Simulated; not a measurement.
# CoPtO2 (R-3m): relaxation of the ions in Python, part 2 of 2

The task is a relaxation of the ions, for CoPtO2 (R-3m), with the program, driven from Python. Earlier steps stand in the parts before.

**6. The command-line twin**

The engine's input of that run, saved to a file, gives the whole log.

input.yaml

```yaml
crystal:
  lattice: { a: 6.159195, b: 6.159195, c: 6.159195, alpha: 26.51109, beta: 26.51109, gamma: 26.51109 }
  atoms:
    - { symbol: Co, position: [0.5, 0.5, 0.5] }
    - { symbol: Pt, position: [0.0, 0.0, 0.0] }
    - { symbol: O, position: [0.88776, 0.88776, 0.88776] }
    - { symbol: O, position: [0.11224, 0.11224, 0.11224] }
kpoints:
  mp_grid: { grid: [10, 10, 10] }
hamiltonian:
  xc: pbe
  pseudopotentials: { kind: paw }
  hubbard: [{ species: Co, l: d, u_eff: 4.0 }]
magnetization:
  spin_polarized: true
  per_species: { Co: 1.8 }
scf:
  convergence: { dr2_threshold: 1.0e-10 }
  occupations: { method: fermi_dirac, width: 0.1 }
relax: {}
output:
  write_density: true
  volumetric_format: cube
```

The run is started by

```console
> dft run input.yaml --threads 1 --pin off --max-ram 3072MiB --backend cpu --events-out ev --progress --plain --runs-dir out
```

What it wrote:

```text
Warning: RAYON_NUM_THREADS=1 ignored (pool sized by the plan → 1); use --threads N
The last accepted step is kept in <dir> (removed where the run ends without a failure and the disk answers)
basis.fft_grid_basis auto: the FFT boxes are laid along the combinations [[1, -1, 0], [0, 1, 0], [0, -1, 1]] of the cell's own vectors, 2.825, 6.159 and 2.825 Å long. The dense box has 20×45×20 points. Along the cell's own vectors, as sized, it would have 45×45×45, 5.06 times as many. Of the 12 symmetry operations that the crystal satisfies within crystal.symmetry.tolerance (time reversal apart; of a slab, those that keep its plane) the dense box along the cell's own vectors carries 12, and the one as laid loses 8 of those. basis.fft_grid_basis: typed keeps the cell's own vectors: state it where this run's energies or levels are differenced outside the engine with another run's, or held beside a run that keeps those vectors. Those combinations have planes normal to reciprocal vector 3, as the cell's own vectors have. Each planar average written beside output.write_density has a row for each plane of the box: 20. The volumetric files lie along those combinations, not along the cell's own vectors: a cube or XSF file states them, and fields.json those of NumPy files.
Co: projections on atomic orbitals take those of the free atom [Ne] 3s2 3p6 3d7 4s2, of charge +0.00 (hamiltonian.pseudopotentials.projection_atoms); the dataset's partial waves leave at most 1.4e-6 of an orbital's norm unspanned inside its sphere
Pt: projections on atomic orbitals take those of the free atom [Kr 4d10 4f14] 5s2 5p6 5d9 6s1, of charge +0.00 (hamiltonian.pseudopotentials.projection_atoms); the dataset's partial waves leave at most 9.1e-5 of an orbital's norm unspanned inside its sphere
O: projections on atomic orbitals take those of the free atom [He] 2s2 2p4, of charge +0.00 (hamiltonian.pseudopotentials.projection_atoms); the dataset's partial waves leave at most 1.9e-8 of an orbital's norm unspanned inside its sphere
Engine: dft, x86_64-unknown-linux-gnu
Pseudopotentials: kind: paw
Pseudopotential: Co, paw, valence charge 17, recommended cutoff 420 eV (normal), Co.paw
Pseudopotential: Pt, paw, valence charge 18, recommended cutoff 420 eV (normal), Pt.paw
Pseudopotential: O, paw, valence charge 6, recommended cutoff 420 eV (normal), O.paw
Functional definition: PBE
  parameter kappa = 0.804
  parameter beta = 0.06672455060314922
  exchange = pbe_x(kappa = kappa, mu = beta*pi^2/3)
  correlation = pbe_c(beta = beta)
Crystal: 4 atoms, lattice volume = 41.036 Å³
Basis set: ecut = 420 eV, 805 PW (Γ), FFT grids on a1−a2, a2, −a2+a3, exchange–correlation on 40×90×40 points (8 copies of the dense FFT grid, shifted against one another)
Bands: 30, of which v1, the nominal top of the filled ones, is band 24 counted from 1 (23 counted from 0)
Symmetry: 12 space group operations
Space group: R-3m (ITA 166), of the structure as read, at distance tolerance 3.4e-5 Å
Magnetic group: BNS 166.97 (UNI 1327), of the structure as read, at distance tolerance 3.4e-5 Å
k-points: 116 of 1000
Non-local potential: Co, projectors of the file, l = 0: 3, l = 1: 2, l = 2: 3, l = 3: 1
Non-local potential: Pt, projectors of the file, l = 0: 3, l = 1: 2, l = 2: 2, l = 3: 1
Non-local potential: O, projectors of the file, l = 0: 2, l = 1: 2, l = 2: 1
PAW form: soft (Blöchl's): semilocal exchange-correlation on the pseudo side does not see the compensation charge
PAW one-centre angular grid: Co, 590 points (default); XC on 64 Gauss nodes
PAW one-centre angular grid: Pt, 590 points (default); XC on 64 Gauss nodes
PAW one-centre angular grid: O, 110 points (default); XC on 64 Gauss nodes
Initial density: superposition of atomic densities (chi_scale 0.1, normalization cell, long waves kept (reshape's long-wave potential 0.28 eV rms))
Starting moments: Σ|m| = 1.8 μB on 1 of 4 sites
Initial wavefunctions: pseudopotential atomic-orbital guess
Functional: x = pbe(κ = 0.804, μ = 0.2195149727645171), c = pbe(β = 0.06672455060314922)
SCF iter   1: F=—  HF=-18784.446683 eV  |F-HF|=—  |Δ(HF+E_count)|=         —  Δρ=2.90e-1 (↑1.47e-1 ↓2.90e-1)  dr2=9.47e1  dr2_m=2.32e0  M=0.782 μB ∫|m|=1.012 μB  β_m=0.30  ethr=3.10e-3  ⟨swp⟩=5.7  Hψ=24570  notcnv=0
preconditioner: auto → Kerker (q_TF=auto, 2.791 Å⁻¹)  [metal: Δε(μ)=0.010 eV  Ē_g=12.508 eV  σ=0.100 eV  W_gap=0.03  n_scr=16 (ndim 8)  ℏωp=32.3 eV  f_vac=0.000  D(μ)=2.71/eV (n_scr^D=30)]
spin=Collinear: Kerker preconditioning applied to the charge; magnetization (m = ρ↑ − ρ↓) channel mixes plain (no charge-response kernel on spin).
SCF iter   2: F=—  HF=-18780.265487 eV  |F-HF|=—  |Δ(HF+E_count)|=    4.18e0  Δρ=1.40e-1 (↑1.24e-1 ↓1.40e-1)  dr2=2.09e1  dr2_m=6.27e-2  M=1.395 μB ∫|m|=1.585 μB  β_m=1.00  ethr=3.10e-3  ⟨swp⟩=3.7  Hψ=17883  notcnv=0  defer=42
SCF iter   3: F=—  HF=-18779.027354 eV  |F-HF|=—  |Δ(HF+E_count)|=    1.24e0  Δρ=7.14e-2 (↑6.86e-2 ↓7.14e-2)  dr2=1.10e0  dr2_m=1.28e0  M=0.396 μB ∫|m|=0.979 μB  β_m=0.30  ethr=3.10e-3  ⟨swp⟩=2.8  Hψ=15973  notcnv=0  defer=20
SCF iter   4: F=—  HF=-18779.354937 eV  |F-HF|=—  |Δ(HF+E_count)|=   3.28e-1  Δρ=6.82e-2 (↑6.82e-2 ↓6.00e-2)  dr2=4.01e-1  dr2_m=1.25e0  M=0.139 μB ∫|m|=0.823 μB  β_m=0.30  ethr=2.33e-3  ⟨swp⟩=2.0  Hψ=10041  notcnv=0  defer=44
SCF iter   5: F=—  HF=-18779.927364 eV  |F-HF|=—  |Δ(HF+E_count)|=   5.72e-1  Δρ=6.89e-2 (↑6.89e-2 ↓4.04e-2)  dr2=9.69e-1  dr2_m=9.57e-1  M=0.041 μB ∫|m|=0.667 μB  β_m=0.30  ethr=8.53e-4  ⟨swp⟩=2.9  Hψ=14199  notcnv=0  defer=47
SCF iter   6: F=—  HF=-18780.047278 eV  |F-HF|=—  |Δ(HF+E_count)|=   1.20e-1  Δρ=5.40e-2 (↑5.40e-2 ↓2.84e-2)  dr2=3.89e-1  dr2_m=6.06e-1  M=0.008 μB ∫|m|=0.586 μB  β_m=0.30  ethr=8.53e-4  ⟨swp⟩=2.5  Hψ=12394  notcnv=0  defer=111
SCF iter   7: F=—  HF=-18780.152427 eV  |F-HF|=—  |Δ(HF+E_count)|=   1.05e-1  Δρ=3.09e-2 (↑3.09e-2 ↓2.97e-2)  dr2=5.66e-2  dr2_m=3.38e-1  M=0.004 μB ∫|m|=0.544 μB  β_m=0.30  ethr=8.29e-4  ⟨swp⟩=2.2  Hψ=9108  notcnv=0  defer=111
SCF iter   8: F=—  HF=-18780.219510 eV  |F-HF|=—  |Δ(HF+E_count)|=   6.71e-2  Δρ=2.80e-2 (↑2.80e-2 ↓2.04e-2)  dr2=5.94e-2  dr2_m=2.19e-1  M=-0.002 μB ∫|m|=0.480 μB  β_m=0.30  ethr=1.20e-4  ⟨swp⟩=2.2  Hψ=10349  notcnv=0  defer=24
SCF iter   9: F=—  HF=-18780.257891 eV  |F-HF|=—  |Δ(HF+E_count)|=   3.84e-2  Δρ=2.28e-2 (↑1.26e-2 ↓2.28e-2)  dr2=3.30e-2  dr2_m=1.15e-1  M=0.010 μB ∫|m|=0.454 μB  β_m=0.30  ethr=1.20e-4  ⟨swp⟩=2.0  Hψ=9869  notcnv=0  defer=24
Mixer restart at iter 9: flushing history
spin-set hold released at iteration 9 (site moments contracting): the magnetisation degrees of freedom join the quasi-Newton model from the next iteration; the mixer history was flushed
SCF iter  10: F=—  HF=-18780.277361 eV  |F-HF|=—  |Δ(HF+E_count)|=   1.95e-2  Δρ=1.52e-2 (↑1.52e-2 ↓1.51e-2)  dr2=6.09e-3  dr2_m=8.61e-2  M=-0.003 μB ∫|m|=0.401 μB  β_m=0.65  ethr=7.02e-5  ⟨swp⟩=2.1  Hψ=9259  notcnv=0
SCF iter  11: F=—  HF=-18780.314036 eV  |F-HF|=—  |Δ(HF+E_count)|=   3.67e-2  Δρ=1.34e-2 (↑2.01e-3 ↓1.34e-2)  dr2=3.40e-2  dr2_m=2.09e-2  M=-0.005 μB ∫|m|=0.298 μB  β_m=0.79  ethr=1.30e-5  ⟨swp⟩=2.0  Hψ=13418  notcnv=0
SCF iter  12: F=—  HF=-18780.325564 eV  |F-HF|=—  |Δ(HF+E_count)|=   1.15e-2  Δρ=6.69e-3 (↑6.69e-3 ↓2.33e-3)  dr2=2.55e-2  dr2_m=2.66e-3  M=-0.012 μB ∫|m|=0.144 μB  β_m=0.84  ethr=1.30e-5  ⟨swp⟩=2.0  Hψ=14277  notcnv=0
SCF iter  13: F=—  HF=-18780.325429 eV  |F-HF|=—  |Δ(HF+E_count)|=   1.36e-4  Δρ=2.49e-3 (↑1.02e-3 ↓2.49e-3)  dr2=1.13e-3  dr2_m=1.07e-3  M=-0.007 μB ∫|m|=0.089 μB  β_m=0.92  ethr=1.30e-5  ⟨swp⟩=2.1  Hψ=13022  notcnv=0
SCF iter  14: F=—  HF=-18780.326763 eV  |F-HF|=—  |Δ(HF+E_count)|=   1.33e-3  Δρ=1.60e-3 (↑6.81e-4 ↓1.60e-3)  dr2=1.42e-3  dr2_m=1.11e-4  M=-0.003 μB ∫|m|=0.030 μB  β_m=0.91  ethr=2.40e-6  ⟨swp⟩=2.3  Hψ=10590  notcnv=0
SCF iter  15: F=—  HF=-18780.326732 eV  |F-HF|=—  |Δ(HF+E_count)|=   3.09e-5  Δρ=3.89e-4 (↑3.65e-4 ↓3.89e-4)  dr2=1.97e-4  dr2_m=4.51e-6  M=-0.002 μB ∫|m|=0.006 μB  β_m=0.86  ethr=2.40e-6  ⟨swp⟩=2.3  Hψ=10805  notcnv=0
SCF iter  16: F=—  HF=-18780.326714 eV  |F-HF|=—  |Δ(HF+E_count)|=   1.85e-5  Δρ=1.12e-4 (↑7.55e-5 ↓1.12e-4)  dr2=6.37e-6  dr2_m=1.84e-6  M=-0.001 μB ∫|m|=0.003 μB  β_m=0.93  ethr=4.19e-7  ⟨swp⟩=1.9  Hψ=7633  notcnv=0
SCF iter  17: F=—  HF=-18780.326716 eV  |F-HF|=—  |Δ(HF+E_count)|=   1.79e-6  Δρ=6.51e-5 (↑6.51e-5 ↓3.33e-5)  dr2=9.49e-7  dr2_m=6.32e-7  M=-0.000 μB ∫|m|=0.003 μB  β_m=0.96  ethr=1.35e-8  ⟨swp⟩=2.2  Hψ=10200  notcnv=0
SCF iter  18: F=—  HF=-18780.326717 eV  |F-HF|=—  |Δ(HF+E_count)|=   1.36e-6  Δρ=3.19e-5 (↑2.33e-5 ↓3.19e-5)  dr2=4.96e-7  dr2_m=1.39e-7  M=-0.000 μB ∫|m|=0.001 μB  β_m=0.98  ethr=2.02e-9  ⟨swp⟩=2.0  Hψ=11969  notcnv=0
SCF iter  19: F=—  HF=-18780.326718 eV  |F-HF|=—  |Δ(HF+E_count)|=   6.64e-7  Δρ=1.24e-5 (↑1.06e-5 ↓1.24e-5)  dr2=4.57e-8  dr2_m=3.38e-8  M=0.000 μB ∫|m|=0.001 μB  β_m=0.99  ethr=1.06e-9  ⟨swp⟩=2.5  Hψ=10960  notcnv=0
SCF iter  20: F=—  HF=-18780.326718 eV  |F-HF|=—  |Δ(HF+E_count)|=   2.01e-7  Δρ=1.06e-5 (↑9.84e-6 ↓1.06e-5)  dr2=1.33e-7  dr2_m=5.67e-9  M=0.000 μB ∫|m|=0.000 μB  β_m=0.99  ethr=9.73e-11  ⟨swp⟩=2.0  Hψ=12192  notcnv=0
SCF iter  21: F=—  HF=-18780.326718 eV  |F-HF|=—  |Δ(HF+E_count)|=   2.98e-9  Δρ=1.73e-6 (↑1.73e-6 ↓1.69e-6)  dr2=6.46e-9  dr2_m=4.77e-10  M=0.000 μB ∫|m|=0.000 μB  β_m=1.00  ethr=9.73e-11  ⟨swp⟩=2.2  Hψ=8880  notcnv=0
SCF iter  22: F=—  HF=-18780.326718 eV  |F-HF|=—  |Δ(HF+E_count)|=  5.60e-10  Δρ=8.80e-7 (↑7.11e-7 ↓8.80e-7)  dr2=1.11e-9  dr2_m=7.61e-12  M=-0.000 μB ∫|m|=0.000 μB  β_m=0.96  ethr=1.37e-11  ⟨swp⟩=1.2  Hψ=7143  notcnv=0
SCF iter  23: F=-18780.326718 eV  HF=-18780.326718 eV  |F-HF|=2.91e-11  |Δ(HF+E_count)|=  1.24e-10  Δρ=3.00e-7 (↑3.00e-7 ↓2.00e-7)  dr2=6.49e-11  dr2_m=7.80e-12  M=-0.000 μB ∫|m|=0.000 μB  ethr=1.00e-12  ⟨swp⟩=3.0  Hψ=25763  notcnv=0
WARN: the starting moments were not kept: the SCF closed with an absolute magnetisation of 5.7e-6 μB, where they sum to 1.8 μB in size (1 site). That is at most 0.1 of that sum. Measured as dr2_m measures the in/out step, that magnetisation stands 1.4e-11 eV from none, at or under the dr2_threshold of 1.0e-10 eV: it is no larger than a step whose dr2_m would equal this threshold. The system may hold no moment; this SCF shows only that its start led to no more than that. To try another start: raise the starting moments (crystal.atoms[].spin, magnetization.per_species, magnetization.initial_magnetization, or on a non-collinear deck that types none of these the spinor_matrix: blocks that start its atoms; where the total moment is fixed, keep their sum and leave initial_magnetization as it is; typed ones take the place of any that the run laid by itself, positive ones on a crystal's lanthanoids without a Hubbard term where scf.initial_density.shell_occupations: [] is typed) or, if the notice of its spin-set hold's release reads "site moments contracting" or "site moments show no strong build", lengthen the hold (scf.mixing.spin_hold: { on: { confirm: 4 } }). Each may lead to a state that holds a moment. A second SCF, from the converged charge density, with the starting moments and any scf.initial_density.shell_occupations laid on it anew, would have followed, and was not run: the deck does not ask for one (magnetization.retry_lost_moments is false, the default). To let it run, set magnetization.retry_lost_moments: true and run the deck again, where that key's refused combinations let it; where memory then withholds it, that run's warning says so.
SCF 1 converged in 23 iterations: F = -18780.326718 eV  dr2 = 6.49e-11
relax step   1: F+E_penalty+E_count = -18780.32671775 eV  Δ(F+E_penalty+E_count) = +0.000e0 eV  max|allowed force component| = 2.596e-1 eV/Å  Δτ_max = 0.0000 Å  (23 SCF iters, accepted)
[... from here on, the SCF cycles and remarks between the steps are left out ...]
relax step   2: F+E_penalty+E_count = -18780.32857700 eV  Δ(F+E_penalty+E_count) = -1.859e-3 eV  max|allowed force component| = 1.187e-1 eV/Å  Δτ_max = 0.0047 Å  (10 SCF iters, accepted)
relax step   3: F+E_penalty+E_count = -18780.32906611 eV  Δ(F+E_penalty+E_count) = -4.891e-4 eV  max|allowed force component| = 7.406e-4 eV/Å  Δτ_max = 0.0040 Å  (10 SCF iters, accepted)
SCF converged after 10 iterations
Magnetization: -0.0000 μB (23.5000 up, 23.5000 down)
Absolute magnetization: 0.0000 μB (∫|ρ↑−ρ↓|, with the PAW one-centre terms)
Spin contamination: 0.0000 ħ² per cell (⟨S²⟩ above its minimum at these occupations)
Per-site moments (μB) at R_I (Å): [(1.460304262338671e-9, 0.7844912973355184), (-7.081882718330387e-10, 0.821361929183253), (-1.1463054678175435e-9, 0.7844912973355185), (-1.1463053977013285e-9, 0.7844912973355184)]
Free energy (F): -18780.329066 eV
Harris-Foulkes:  -18780.329066 eV  (|F-HF|=2.18e-11)
Internal energy: -18780.296292 eV  (E = F + TS)
E sigma→0 (E₀):  -18780.312679 eV
Entropy (-TS):   -0.032774 eV (-8.194 meV/atom)
Fermi energy:    16.545299 eV
--- Per-component energies (eV) ---
  E_band       = -485.579900
  E_kinetic    = 1438.546913
  E_local      = -5674.779423  (includes V_loc(G=0)·N_el)
  E_nonlocal   = 751.609791
  E_hartree    = 2273.366793
  E_xc         = -566.561878
  E_vxc        = -694.144755  (∫ρ·V_xc dr)
  E_hubbard    = 1.960751  (on-site DFT+U / exact-exchange correction)
  E_vhub       = -10.842603  (the Hubbard potential's part of the band-sum identity)
  E_paw        = -11282.789901  (= ΣΔE_a)
  E_vpaw       = -842.708188  (= ΣTr[D̂ρ^β])
  E_aug_tail   = 0.005026  (compensation charges beyond the density's cutoff)
  E_ewald      = -5721.654363
  E_smearing   = -0.032774  (= −TS)
  E_closure    = 0.000000  (closes the sum)
  Σ components = -18780.329066   (vs F -18780.329066, Δ=0.00e0)
--- Forces (eV/Å), atoms counted from 1 ---
  atom   1  Co     0.00000000    -0.00000000    -0.00000000
  atom   2  Pt    -0.00000000     0.00000000    -0.00000000
  atom   3  O     -0.00074060    -0.00017446    -0.00010445
  atom   4  O      0.00074060     0.00017446     0.00010445
  max |Σ_I F_I| component: 1.08e-18 eV/Å
Occupation matrices written to <dir>
--- The result so far, ahead of a search for a lower minimum behind the relaxation; the run's own can be another ---
--- Relaxed structure (3 steps of the walk, 3 accepted, 0 SCFs on fresh bases) ---
  F+E_penalty+E_count = -18780.32906611 eV   max|allowed force component| = 7.406e-4 eV/Å
  atoms:
    - { symbol: Co, position: [0.49999999999999994, 0.5, 0.5] }
    - { symbol: Pt, position: [8.780730271606399e-21, 9.85894244913747e-21, -6.62270218160349e-36] }
    - { symbol: O, position: [0.8882499829680862, 0.8882499829680861, 0.8882499829680859] }
    - { symbol: O, position: [0.11175001703191402, 0.11175001703191398, 0.11175001703191398] }
--- Search for a lower minimum behind the relaxation: the rows below count on from the relaxation's ---
[... 3 lines left out ...]
spin=Collinear: Kerker preconditioning applied to the charge; magnetization (m = ρ↑ − ρ↓) channel mixes plain (no charge-response kernel on spin).
[... 9 lines left out ...]
spin-set hold released at iteration 9 (site moments contracting): the magnetisation degrees of freedom join the quasi-Newton model from the next iteration; the mixer history was flushed
[... 14 lines left out ...]
SCF 1 converged in 23 iterations: F = -18780.329066 eV  dr2 = 5.08e-11
Starting moments: Σ|m| = 4 μB on 2 of 4 sites
[... 2 lines left out ...]
spin=Collinear: Kerker preconditioning applied to the charge; magnetization (m = ρ↑ − ρ↓) channel mixes plain (no charge-response kernel on spin).
[... 15 lines left out ...]
spin-set hold released at iteration 15 (site moments' squared step at or under half its running peak, from the soft ceiling on): the magnetisation degrees of freedom join the quasi-Newton model from the next iteration; the mixer history was flushed
[... 15 lines left out ...]
SCF 2 converged in 30 iterations: F = -18780.329066 eV  dr2 = 5.27e-11
[... 4 lines left out ...]
spin=Collinear: Kerker preconditioning applied to the charge; magnetization (m = ρ↑ − ρ↓) channel mixes plain (no charge-response kernel on spin).
[... 2 lines left out ...]
Symmetry: 1 space group operations
k-points: 504 of 1000 (time reversal used)
Starting moments: Σ|m| = 3 μB on 1 of 4 sites
[... 2 lines left out ...]
spin=Collinear: Kerker preconditioning applied to the charge; magnetization (m = ρ↑ − ρ↓) channel mixes plain (no charge-response kernel on spin).
[... 20 lines left out ...]
Symmetry: 6 space group operations
k-points: 172 of 1000
[... 2 lines left out ...]
spin=Collinear: Kerker preconditioning applied to the charge; magnetization (m = ρ↑ − ρ↓) channel mixes plain (no charge-response kernel on spin).
[... 3 lines left out ...]
SCF converged after 10 iterations
Magnetization: -0.0000 μB (23.5000 up, 23.5000 down)
Absolute magnetization: 0.0000 μB (∫|ρ↑−ρ↓|, with the PAW one-centre terms)
Spin contamination: 0.0000 ħ² per cell (⟨S²⟩ above its minimum at these occupations)
Per-site moments (μB) at R_I (Å): [(1.460304262338671e-9, 0.7844912973355184), (-7.081882718330387e-10, 0.821361929183253), (-1.1463054678175435e-9, 0.7844912973355185), (-1.1463053977013285e-9, 0.7844912973355184)]
Free energy (F): -18780.329066 eV
Harris-Foulkes:  -18780.329066 eV  (|F-HF|=2.18e-11)
Internal energy: -18780.296292 eV  (E = F + TS)
E sigma→0 (E₀):  -18780.312679 eV
Entropy (-TS):   -0.032774 eV (-8.194 meV/atom)
Fermi energy:    16.545299 eV
--- Per-component energies (eV) ---
  E_band       = -485.579900
  E_kinetic    = 1438.546913
  E_local      = -5674.779423  (includes V_loc(G=0)·N_el)
  E_nonlocal   = 751.609791
  E_hartree    = 2273.366793
  E_xc         = -566.561878
  E_vxc        = -694.144755  (∫ρ·V_xc dr)
  E_hubbard    = 1.960751  (on-site DFT+U / exact-exchange correction)
  E_vhub       = -10.842603  (the Hubbard potential's part of the band-sum identity)
  E_paw        = -11282.789901  (= ΣΔE_a)
  E_vpaw       = -842.708188  (= ΣTr[D̂ρ^β])
  E_aug_tail   = 0.005026  (compensation charges beyond the density's cutoff)
  E_ewald      = -5721.654363
  E_smearing   = -0.032774  (= −TS)
  E_closure    = 0.000000  (closes the sum)
  Σ components = -18780.329066   (vs F -18780.329066, Δ=0.00e0)
--- Forces (eV/Å), atoms counted from 1 ---
  atom   1  Co     0.00000000    -0.00000000    -0.00000000
  atom   2  Pt    -0.00000000     0.00000000    -0.00000000
  atom   3  O     -0.00074060    -0.00017446    -0.00010445
  atom   4  O      0.00074060     0.00017446     0.00010445
  max |Σ_I F_I| component: 1.08e-18 eV/Å
--- Relaxed structure (3 steps of the walk, 3 accepted, 0 SCFs on fresh bases) ---
  F+E_penalty+E_count = -18780.32906611 eV   max|allowed force component| = 7.406e-4 eV/Å
  atoms:
    - { symbol: Co, position: [0.49999999999999994, 0.5, 0.5] }
    - { symbol: Pt, position: [8.780730271606399e-21, 9.85894244913747e-21, -6.62270218160349e-36] }
    - { symbol: O, position: [0.8882499829680862, 0.8882499829680861, 0.8882499829680859] }
    - { symbol: O, position: [0.11175001703191402, 0.11175001703191398, 0.11175001703191398] }
```

Wall time 7.4 min (1 thread of AMD EPYC 7R43 (Zen 3), shared host); peak memory 1.5 GiB.

Script and command line differ by 0.000 meV in the energy.

**7. Outcome**

This closing draws on all 2 parts.

| quantity | value |
| --- | --- |
| free energy | -18780.3291 eV (-4695.0823 eV/atom) |
| moment, net / absolute | 0.00 / 0.00 μB per cell |
| moves of the relaxation | 2 |
| energy gained | 0.6 meV/atom |
| last largest force component | 0.0007 eV/Å |

**Reading.** The relaxation took 2 moves; the largest shift is 0.009 Å. The start was already close to the minimum. The starting moments died away: the state reached is non-magnetic. What to keep in mind:
- The SCF didn't keep the moments it started from (some shrank, vanished or turned); what is printed is the state reached.
- For a metal this k-point mesh is coarse: on a finer one energies can move by several to tens of meV an atom and pressures by half a GPa or more, differences at one mesh by less.
- An absolute Fermi energy rests on an arbitrary zero of the periodic potential and has no direct meaning.
- Energies along a relaxation are free energies. 
- With one magnetic atom the cell can hold only ferromagnetic order.
- Spin-orbit coupling, which matters for elements this heavy, is left out.
- Grid values close to the nuclei reflect the PAW or pseudopotential construction, not the all-electron fields.
- This cell is a computed structure, which may not be the phase found in nature. The starting moments were not kept in at least one run, so it stands on a weaker or other magnetic state than the one typed.
